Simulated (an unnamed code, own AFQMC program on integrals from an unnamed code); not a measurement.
**GaBr+ (quartet): quantum Monte Carlo beside coupled cluster at distance Ga1–Br2 = 4.016 Å, cc-pVDZ**

Aim: compute GaBr+ (quartet) with auxiliary-field quantum Monte Carlo on the same integrals as coupled cluster, and set the energies side by side.

Program: unnamed code, Gaussian basis, and an in-house AFQMC program on its integrals; all values are calculated. Level of theory: cc-pVDZ, frozen cores. These are calculated values, not measurements.

To be run: PBE (unrestricted); r2SCAN (unrestricted); PBE0 (unrestricted); B3LYP (unrestricted); wB97M-V (unrestricted); B2PLYP (unrestricted); CCSD(T) on UHF; CCSDT(Q) on UHF; Phaseless AFQMC, CISD trial on UHF; Phaseless AFQMC, single-determinant trial on UHF.

3 further runs of the same task are left out: 3 that didn't finish. Runs told in other sessions of the task aren't counted.

## (1) The geometry

The geometry derives from a PBE0/def2-TZVP stationary point (not a proven minimum). One bond is set to the value named and the two fragments are kept rigid. No spin-orbit coupling is included. The filled d shell of Ga, Br may be among the frozen orbitals whatever the setting's name suggests.

2 atoms, charge 1, spin multiplicity 4.

Atoms are counted from 1 here; the program's logs count them from 0.

No contacts short enough for the rule that draws bonds.

Geometry (Å):

```tsv
atom	x (Å)	y (Å)	z (Å)
Ga1	0.0000	0.0000	0.0000
Br2	0.0000	0.0000	4.0160
```

## (2) PBE (unrestricted)

in.yaml reads:

```yaml
crystal:
  periodic: [false, false, false]
  atoms:
    - {symbol: Ga, position_ang: [0.000000, 0.000000, 0.000000]}
    - {symbol: Br, position_ang: [0.000000, 0.000000, 4.016000]}
basis:
  gaussian: {orbitals: cc-pVDZ}
total_charge: 1
magnetization: {spin_polarized: true, initial_magnetization: 3}
hamiltonian: {xc: {name: PBE}}
output: {orbitals: {seedname: orbitals}}
```

The run is started by

```sh
$ dft run in.yaml --threads 1 --pin off --events-out ev --progress --plain --max-ram 1382MiB
```

What it wrote:

```text
Functional definition: PBE
  name "PBE"
  cite "Perdew, Burke & Ernzerhof, Phys. Rev. Lett. 77, 3865 (1996) doi:10.1103/PhysRevLett.77.3865"
  parent pbe
  parameter kappa = 0.804
  parameter beta = 0.06672455060314922
  exchange = pbe_x(kappa = kappa, mu = beta*pi^2/3)
  correlation = pbe_c(beta = beta)
636 factors; integrals over basis functions are off by at most 3.6e-4 eV
mean field evaluation 1: about -122387.7327 eV, gradient 1.7e1 eV
mean field evaluation 2: about -122285.3061 eV, gradient 5.9e1 eV
mean field evaluation 4: about -122388.0808 eV, gradient 1.4e1 eV
mean field evaluation 8: about -122391.2428 eV, gradient 1.3e0 eV
mean field evaluation 16: about -122391.2567 eV, gradient 1.2e-1 eV
mean field evaluation 32: about -122391.1421 eV, gradient 3.9e0 eV
mean field evaluation 64: about -122391.2553 eV, gradient 5.3e-1 eV
mean field evaluation 96: about -122391.0109 eV, gradient 4.3e0 eV
mean field evaluation 128: about -122391.1714 eV, gradient 1.4e-1 eV
mean field evaluation 160: about -122390.8215 eV, gradient 2.9e-4 eV
mean field -122391.25693508 eV, -4497.7957325906 hartree, gradient 6.9e-6 eV, S^2 3.752135; 15 other end points of the search recorded, 0 dependent functions left out
reference -122391.25697092 eV, -4497.7957339078 hartree; 34, 31 occupied and 20, 23 virtual orbitals, 636 factors
Total energy: -122391.25697092 eV, -4497.7957339078 hartree
```

It took 28 s on 1 thread of Intel Xeon Platinum 8259CL at 2.50GHz (Skylake/Cascade Lake), shared host.

From the report: ⟨S²⟩ of the determinant 3.752 (pure quartet: 3.75).

## (3) r2SCAN (unrestricted)

in.yaml: that of step 2 with these lines changed.

```diff
@@ -9,3 +9,2 @@
 magnetization: {spin_polarized: true, initial_magnetization: 3}
-hamiltonian: {xc: {name: PBE}}
-output: {orbitals: {seedname: orbitals}}
+hamiltonian: {xc: {name: r2SCAN}}
```

The command is unchanged.

What it wrote, cut to the lines that bear on the results:

```text
Functional definition: r2SCAN
  name "r2SCAN"
  cite "Furness, Kaplan, Ning, Perdew & Sun, J. Phys. Chem. Lett. 11, 8208 (2020) doi:10.1021/acs.jpclett.0c02405"
  cite "Furness, Kaplan, Ning, Perdew & Sun, J. Phys. Chem. Lett. 11, 9248 (2020) doi:10.1021/acs.jpclett.0c03077"
  parent r2scan
[...]
636 factors; integrals over basis functions are off by at most 3.6e-4 eV
[...]
mean field -122408.66154968 eV, -4498.4353403797 hartree, gradient 4.9e-6 eV, S^2 3.754937; 13 other end points of the search recorded, 0 dependent functions left out
reference -122408.66156211 eV, -4498.4353408368 hartree; 34, 31 occupied and 20, 23 virtual orbitals, 636 factors
Total energy: -122408.66156211 eV, -4498.4353408368 hartree
```

Run time: 59 s. Hardware: 1 thread of Intel Xeon Platinum 8259CL at 2.50GHz (Skylake/Cascade Lake), shared host.

From the report: ⟨S²⟩ of the determinant 3.755 (pure quartet: 3.75).

## (4) PBE0 (unrestricted)

in.yaml: that of step 3 with these lines changed.

```diff
@@ -9,2 +9,3 @@
 magnetization: {spin_polarized: true, initial_magnetization: 3}
-hamiltonian: {xc: {name: r2SCAN}}
+hamiltonian: {xc: {name: PBE0}}
+output: {orbitals: {seedname: orbitals}}
```

The command is unchanged.

What it wrote, cut to the lines that bear on the results:

```text
Functional definition: PBE0
  name "PBE0"
  cite "Adamo & Barone, J. Chem. Phys. 110, 6158 (1999) doi:10.1063/1.478522"
  cite "Perdew, Burke & Ernzerhof, Phys. Rev. Lett. 77, 3865 (1996) doi:10.1103/PhysRevLett.77.3865"
  parent pbe
[...]
636 factors; integrals over basis functions are off by at most 3.6e-4 eV
[...]
mean field -122394.54380800 eV, -4497.9165229423 hartree, gradient 3.0e-6 eV, S^2 3.753580; 3 other end points of the search recorded, 0 dependent functions left out
reference -122394.54383464 eV, -4497.9165239217 hartree; 34, 31 occupied and 20, 23 virtual orbitals, 636 factors
Total energy: -122394.54383464 eV, -4497.9165239217 hartree
```

Wall time 7 s (1 thread of Intel Xeon Platinum 8259CL at 2.50GHz (Skylake/Cascade Lake), shared host).

From the report: ⟨S²⟩ of the determinant 3.754 (pure quartet: 3.75).

## (5) B3LYP (unrestricted)

in.yaml: that of step 4 with these lines changed.

```diff
@@ -9,3 +9,2 @@
 magnetization: {spin_polarized: true, initial_magnetization: 3}
-hamiltonian: {xc: {name: PBE0}}
-output: {orbitals: {seedname: orbitals}}
+hamiltonian: {xc: {name: B3LYP}}
```

The command is unchanged.

What it wrote, cut to the lines that bear on the results:

```text
Functional definition: B3LYP
  name "B3LYP"
  cite "Stephens, Devlin, Chabalowski & Frisch, J. Phys. Chem. 98, 11623 (1994) doi:10.1021/j100096a001"
  cite "Becke, Phys. Rev. A 38, 3098 (1988) doi:10.1103/PhysRevA.38.3098"
  cite "Lee, Yang & Parr, Phys. Rev. B 37, 785 (1988) doi:10.1103/PhysRevB.37.785"
  cite "Vosko, Wilk & Nusair, Can. J. Phys. 58, 1200 (1980) doi:10.1139/p80-159"
[...]
636 factors; integrals over basis functions are off by at most 3.6e-4 eV
[...]
mean field -122411.76920527 eV, -4498.5495446163 hartree, gradient 3.6e-6 eV, S^2 3.752868; 17 other end points of the search recorded, 0 dependent functions left out
reference -122411.76942048 eV, -4498.5495525253 hartree; 34, 31 occupied and 20, 23 virtual orbitals, 636 factors
Total energy: -122411.76942048 eV, -4498.5495525253 hartree
```

Wall time 25 s (1 thread of Intel Xeon Platinum 8259CL at 2.50GHz (Skylake/Cascade Lake), shared host).

From the report: ⟨S²⟩ of the determinant 3.753 (pure quartet: 3.75).

## (6) wB97M-V (unrestricted)

in.yaml: that of step 5 with these lines changed.

```diff
@@ -9,2 +9,3 @@
 magnetization: {spin_polarized: true, initial_magnetization: 3}
-hamiltonian: {xc: {name: B3LYP}}
+hamiltonian: {xc: {name: wB97M-V}}
+output: {orbitals: {seedname: orbitals}}
```

The command is unchanged.

What it wrote, cut to the lines that bear on the results:

```text
Functional definition: wB97M-V
  name "wB97M-V"
  cite "Mardirossian & Head-Gordon, J. Chem. Phys. 144, 214110 (2016) doi:10.1063/1.4952647"
  cite "Becke, J. Chem. Phys. 107, 8554 (1997) doi:10.1063/1.475007"
  cite "Vydrov & Van Voorhis, J. Chem. Phys. 133, 244103 (2010) doi:10.1063/1.3521275"
  # Of w^i u^j: cxij and so on, Table III.
[...]
  gx(w, u) = 1 - cx + cx01*u + cx10*w
  gss(w, u) = css00 + css04*u^4 + css10*w + css20*w^2 + css43*w^4*u^3
  gos(w, u) = cos00 + cos10*w + (cos20 + cos21*u)*w^2 + (cos60 + cos61*u)*w^6
[...]
      + integral(e_c_pw_mod_opposite_spin*gos(b97_w_opposite, b97_u_opposite)) + vv10(b, c)
636 factors; integrals over basis functions are off by at most 3.6e-4 eV
133 factors; integrals over basis functions are off by at most 1.8e-5 eV
[...]
mean field -122402.59481800 eV, -4498.2123921029 hartree, gradient 6.3e-6 eV, S^2 3.754705; 3 other end points of the search recorded, 0 dependent functions left out
reference -122402.59485268 eV, -4498.2123933771 hartree; 34, 31 occupied and 20, 23 virtual orbitals, 636 factors
Total energy: -122402.59485268 eV, -4498.2123933771 hartree
```

It took 18 s on 1 thread of Intel Xeon Platinum 8259CL at 2.50GHz (Skylake/Cascade Lake), shared host; peak memory 0.3 GiB.

From the report: ⟨S²⟩ of the determinant 3.755 (pure quartet: 3.75).

## (7) B2PLYP (unrestricted)

in.yaml: that of step 6 with these lines changed.

```diff
@@ -9,3 +9,3 @@
 magnetization: {spin_polarized: true, initial_magnetization: 3}
-hamiltonian: {xc: {name: wB97M-V}}
-output: {orbitals: {seedname: orbitals}}
+hamiltonian: {xc: {name: B2PLYP}}
+correlation: {electrons: outside_noble_gas}
```

Launched as before.

What it wrote, cut to the lines that bear on the results:

```text
Functional definition: B2PLYP
  name "B2PLYP"
  cite "Grimme, J. Chem. Phys. 124, 034108 (2006) doi:10.1063/1.2148954"
  cite "Becke, Phys. Rev. A 38, 3098 (1988) doi:10.1103/PhysRevA.38.3098"
  cite "Lee, Yang & Parr, Phys. Rev. B 37, 785 (1988) doi:10.1103/PhysRevB.37.785"
[...]
636 factors; integrals over basis functions are off by at most 3.6e-4 eV
[...]
mean field -122385.56008708 eV, -4497.5863772879 hartree, gradient 5.6e-7 eV, S^2 3.756696; 8 other end points of the search recorded, 0 dependent functions left out
28 core orbitals not correlated: weight in the atoms' cores, before any rotation towards them, 1.000 or more for the frozen orbitals, at most 0.000 for the correlated occupied ones
reference -122385.56022213 eV, -4497.5863822511 hartree; 6, 3 occupied and 20, 23 virtual orbitals, 636 factors
second order -3.70834681 eV of doubles, -0.00000000 eV of singles
Total energy: -122386.56147577 eV, -4497.6231776437 hartree
```

Wall time 26 s (1 thread of Intel Xeon Platinum 8259CL at 2.50GHz (Skylake/Cascade Lake), shared host).

From the report: ⟨S²⟩ of the determinant 3.757 (pure quartet: 3.75).

## (8) CCSD(T) on UHF

in.yaml: that of step 7 with these lines changed.

```diff
@@ -9,3 +9,2 @@
 magnetization: {spin_polarized: true, initial_magnetization: 3}
-hamiltonian: {xc: {name: B2PLYP}}
-correlation: {electrons: outside_noble_gas}
+correlation: {method: ccsd_t, electrons: outside_noble_gas, hamiltonian_folder: ham}
```

The command is unchanged.

What it wrote, cut to the lines that bear on the results:

```text
Functional definition: HF
  name "HF"
  cite "Fock, Z. Phys. 61, 126 (1930) doi:10.1007/BF01340294"
  parent pbe
[...]
636 factors; integrals over basis functions are off by at most 3.6e-4 eV
[...]
mean field -122320.71637779 eV, -4495.2034149243 hartree, gradient 2.8e-6 eV, S^2 3.757468; 23 other end points of the search recorded, 0 dependent functions left out
determinant -122320.71637779 eV, -4495.2034149243 hartree, with singles and doubles -122323.81565979 eV, -4495.3173114371 hartree
determinant -122320.70133352 eV, -4495.2028620576 hartree, with singles and doubles -122323.80080352 eV, -4495.3167654790 hartree
determinant -122320.54316266 eV, -4495.1970493856 hartree, with singles and doubles -122323.69766058 eV, -4495.3129750461 hartree
determinant -122320.37334370 eV, -4495.1908086539 hartree, with singles and doubles -122323.39985475 eV, -4495.3020308838 hartree
[...]
determinant -122320.54316266 eV, -4495.1970493856 hartree, with singles and doubles -122323.71617530 eV, -4495.3136554495 hartree
determinant -122320.37334370 eV, -4495.1908086539 hartree, with singles and doubles -122323.40013092 eV, -4495.3020410328 hartree
determinant -122320.33503378 eV, -4495.1894007904 hartree, with singles and doubles -122323.35664692 eV, -4495.3004430252 hartree
determinant -122319.79491579 eV, -4495.1695518205 hartree, with singles and doubles -122323.39943152 eV, -4495.3020153304 hartree
28 core orbitals not correlated: weight in the atoms' cores, before any rotation towards them, 1.000 or more for the frozen orbitals, at most 0.000 for the correlated occupied ones
reference -122320.71637779 eV, -4495.2034149243 hartree; 6, 3 occupied and 20, 23 virtual orbitals, 636 factors
second order -2.62261432 eV of doubles, -0.00000000 eV of singles
cycle   1  -3.10786899 eV  change   -1.3e-6 eV  update   4.5e-6
perturbative correction -0.04718327 eV, -0.0017339531 hartree
Total energy: -122323.87143004 eV, -4495.3193609560 hartree
```

Run time: 72 s. Hardware: 1 thread of Intel Xeon Platinum 8259CL at 2.50GHz (Skylake/Cascade Lake), shared host.

From the report: ⟨S²⟩ of the determinant 3.757 (pure quartet: 3.75); correlation -3.1551 eV; T1 0.050; largest double amplitude 0.05.

This run also writes the integrals to the folder ham.

(Continued in part 2 of 2.)
